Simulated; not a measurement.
# Sb2Os: one candidate structure, part 2 of 2

Aim: relax Sb2Os from this start, structure reported for this formula (Pnnm, No. 58), and see where it ends.

DFT PBE, scalar-relativistic, plane waves, PAW. Earlier steps stand in the parts before.

### Step 4. Relaxing cell and atoms

The input, input.yaml:

```yaml
crystal:
  lattice:
    - [6.0205750335, 0.0, 0.0]
    - [0.0, 6.7600724215, 0.0]
    - [0.0, 0.0, 3.2549599201]
  atoms:
    - { symbol: Sb, position: [0.1818578204, 0.3579758653, 0.0] }
    - { symbol: Sb, position: [0.8181421796, 0.6420241347, 0.0] }
    - { symbol: Sb, position: [0.6818578204, 0.1420241347, 0.5] }
    - { symbol: Sb, position: [0.3181421796, 0.8579758653, 0.5] }
    - { symbol: Os, position: [0.0, 0.0, 0.0] }
    - { symbol: Os, position: [0.5, 0.5, 0.5] }
basis:
  ecutwfc: 420
kpoints:
  mp_grid: { grid: [6, 6, 12] }
hamiltonian:
  xc: pbe
scf:
  occupations: { method: gaussian, width: 0.02 }
output:
  forces: true
  stress: true
  eigenvalues: true
relax:
  adjacent_minimum: "off"
  f_tol: 0.01
  max_steps: 80
  cell: { stress_tol: 0.05 }
```

The run is started by

```sh
$ dft run input.yaml --threads 1 --pin off --max-ram 2560MiB --backend cpu --events-out ev --progress --plain --runs-dir out
```

Output, cut to the lines that bear on the results:

```text
Warning: RAYON_NUM_THREADS=1 ignored (pool sized by the plan → 1); use --threads N
[...]
Pseudopotentials: kind: paw
Pseudopotential: Sb, paw, valence charge 15, recommended cutoff 420 eV (normal), Sb.paw
Pseudopotential: Os, paw, valence charge 16, recommended cutoff 420 eV (normal), Os.paw
Functional definition: PBE
[...]
Crystal: 6 atoms, lattice volume = 132.475 Å³
Basis set: ecut = 420 eV, 2589 PW (Γ), exchange–correlation on 90×96×48 points (8 copies of the dense FFT grid, shifted against one another)
Bands: 56, of which v1, the nominal top of the filled ones, is band 46 counted from 1 (45 counted from 0)
Symmetry: 8 space group operations
Space group: Pnnm (ITA 58), of the structure as read, at distance tolerance 5.1e-5 Å
k-points: 112 of 432
[...]
SCF iter   1: F=—  HF=-48706.989251 eV  |F-HF|=—  |Δ(HF+E_count)|=         —  Δρ=1.99e-3  dr2=2.30e-3  ethr=1.77e-3  ⟨swp⟩=6.5  Hψ=23896  notcnv=0  defer=6
[...]
--- Stress (GPa, compression-positive) ---
       -0.010559       0.000000       0.000000
        0.000000      -0.001440       0.000000
        0.000000       0.000000       0.004138
  P = ⅓ Tr σ = -0.0026 GPa (-0.026 kbar)
--- Band table (eV; the first three rows and the last of 112) ---
[...]
--- Relaxed structure (3 steps of the walk, 2 accepted, 1 SCFs on fresh bases) ---
  F+E_penalty+E_count = -48706.99105226 eV   max|allowed force component| = 8.710e-4 eV/Å   (the final SCF, on the basis selected at the relaxed cell)
  cell:  # Å, volume = 132.3821 Å³
    - [6.014997219847537, 0.0, 0.0]
    - [0.0, 6.763477635597947, 0.0]
    - [0.0, 0.0, 3.2540477871804265]
  atoms:
    - { symbol: Sb, position: [0.1816188938536432, 0.35791050529635204, 0.0] }
    - { symbol: Sb, position: [0.818381106146357, 0.6420894947036478, 0.0] }
    - { symbol: Sb, position: [0.6816188938536432, 0.14208949470364793, 0.5] }
    - { symbol: Sb, position: [0.31838110614635684, 0.857910505296352, 0.5] }
    - { symbol: Os, position: [0.0, 0.0, 0.0] }
    - { symbol: Os, position: [0.5, 0.49999999999999994, 0.5] }
```

It took 90 s on 1 thread of Intel Xeon 6975P-C (Granite Rapids), shared host; peak memory 0.86 GiB.

Step by step:

| step | E - E(step 1) (eV/cell) | largest force component (eV/Å) | pressure (GPa) | volume (Å³) |
| --- | --- | --- | --- | --- |
| 1 | 0.0000 | 0.0104 | -0.07 | 132.48 |
| 2 | 0.0014 | 0.0474 | 0.23 | 132.05 |
| 3 | -0.0002 | 0.0009 | 0.00 | 132.38 |
| 4 | -0.0001 | 0.0009 | 0.00 | 132.38 |

Step 1 is the start. Step 4 repeats the geometry before it on a plane-wave basis chosen anew for that cell, so its energy need not be comparable with the rows above. Step 2 was tried and not accepted.

|  | before | after | change |
| --- | --- | --- | --- |
| a (Å) | 6.021 | 6.015 | -0.1 % |
| b (Å) | 6.760 | 6.763 | +0.1 % |
| c (Å) | 3.255 | 3.254 | 0.0 % |
| volume (Å³/atom) | 22.08 | 22.06 | -0.1 % |
| shortest distance (Å) | 2.656 | 2.656 | 0.0 % |
| space group (0.01 Å) | Pnnm | Pnnm | same |

Forces and stress were held to the start's 8 operations: a distortion of lower symmetry was not tested.

### Step 5. Variant: dispersion d4, hubbard.sites [{species: Os, l: d, u_eff: 4.0}], hubbard.double_counting amf, lower_state_search light

The input, input.yaml:

```yaml
crystal:
  lattice:
    - [6.0149972198, 0.0, 0.0]
    - [0.0, 6.7634776356, 0.0]
    - [0.0, 0.0, 3.2540477872]
  atoms:
    - { symbol: Sb, position: [0.1816188939, 0.3579105053, 0.0] }
    - { symbol: Sb, position: [0.8183811061, 0.6420894947, 0.0] }
    - { symbol: Sb, position: [0.6816188939, 0.1420894947, 0.5] }
    - { symbol: Sb, position: [0.3183811061, 0.8579105053, 0.5] }
    - { symbol: Os, position: [0.0, 0.0, 0.0] }
    - { symbol: Os, position: [0.5, 0.5, 0.5] }
basis:
  ecutwfc: 420
kpoints:
  mp_grid: { grid: [6, 6, 12] }
hamiltonian:
  xc: pbe
  dispersion: d4
  hubbard: { sites: [{ species: Os, l: d, u_eff: 4.0 }], double_counting: amf }
scf:
  occupations: { method: gaussian, width: 0.02 }
  lower_state_search: light
output:
  forces: true
  eigenvalues: true
  stress: true
```

The run is started by

```sh
$ dft run input.yaml --threads 1 --pin off --max-ram 2560MiB --backend cpu --events-out ev --progress --plain --runs-dir out
```

Output, cut to the lines that bear on the results:

```text
Warning: RAYON_NUM_THREADS=1 ignored (pool sized by the plan → 1); use --threads N
Sb: projections on atomic orbitals take those of the free atom [Kr] 4d10 5s2 5p3, of charge +0.00 (hamiltonian.pseudopotentials.projection_atoms); the dataset's partial waves leave at most 3.6e-6 of an orbital's norm unspanned inside its sphere
Os: projections on atomic orbitals take those of the free atom [Kr 4d10 4f14] 5s2 5p6 5d6 6s2, of charge +0.00 (hamiltonian.pseudopotentials.projection_atoms); the dataset's partial waves leave at most 7.8e-5 of an orbital's norm unspanned inside its sphere
[...]
Pseudopotentials: kind: paw
Pseudopotential: Sb, paw, valence charge 15, recommended cutoff 420 eV (normal), Sb.paw
Pseudopotential: Os, paw, valence charge 16, recommended cutoff 420 eV (normal), Os.paw
Functional definition: PBE
[...]
Crystal: 6 atoms, lattice volume = 132.382 Å³
[...]
SCF converged after 8 iterations
Free energy (F): -48711.321974 eV
[...]
E sigma→0 (E₀):  -48711.321974 eV
Fermi energy:    14.556350 eV
[...]
DFT+U double counting: amf (around mean field; hamiltonian.hubbard.double_counting)
--- Forces (eV/Å), atoms counted from 1 ---
  atom   1  Sb    -0.05492388     0.22645969    -0.00000000
  atom   2  Sb     0.05492388    -0.22645969     0.00000000
  atom   3  Sb    -0.05492388    -0.22645969    -0.00000000
  atom   4  Sb     0.05492388     0.22645969     0.00000000
  atom   5  Os     0.00000000     0.00000000     0.00000000
  atom   6  Os     0.00000000    -0.00000000     0.00000000
[...]
--- Stress (GPa, compression-positive) ---
       -3.816177       0.000000       0.000000
       -0.000000      -1.672898       0.000000
        0.000000       0.000000      -3.301060
  P = ⅓ Tr σ = -2.9300 GPa (-29.300 kbar)
--- Band table (eV; the first three rows and the last of 112) ---
[...]
Occupation matrices written to <dir>
```

Wall time 31 s (1 thread of Intel Xeon 6975P-C (Granite Rapids), shared host); peak memory 1.3 GiB.

| run | ending | energy change | pressure (GPa) | gap (eV) | force (eV/Å) | cycles | time |
| --- | --- | --- | --- | --- | --- | --- | --- |
| step 4 | converged | 0 | 0.0 | 0.35 | 0.00 | - | 90 s |
| variant | converged | -721.8 meV/atom (U changed: no physical gain or loss) (offset of the dispersion model) | -2.9 | 0.64 | 0.23 | 8 | 31 s |

The U term adds an energy of its own, so the shift says nothing about which run is better.

### Step 6. Results

This closing draws on all 2 parts. Changes of volume or cell count from the first structure of part 1.

Formation energies count from the elements, computed with the same settings in runs not shown here.

| quantity | value |
| --- | --- |
| cell | a = 6.015 Å, b = 6.763 Å, c = 3.254 Å, α = 90.00°, β = 90.00°, γ = 90.00° |
| space group | Pnnm (No. 58) |
| volume | 22.06 Å³/atom |
| gap on the mesh | 0.35 eV |
| formation energy from the elements | +0.009 eV/atom |

**Reading.** The space group stayed Pnnm, and from the first guess the volume went from 21.24 to 22.06 Å³/atom. Its formation energy is near zero. Spin-orbit coupling is left out, which matters for the bands of Os, Sb.
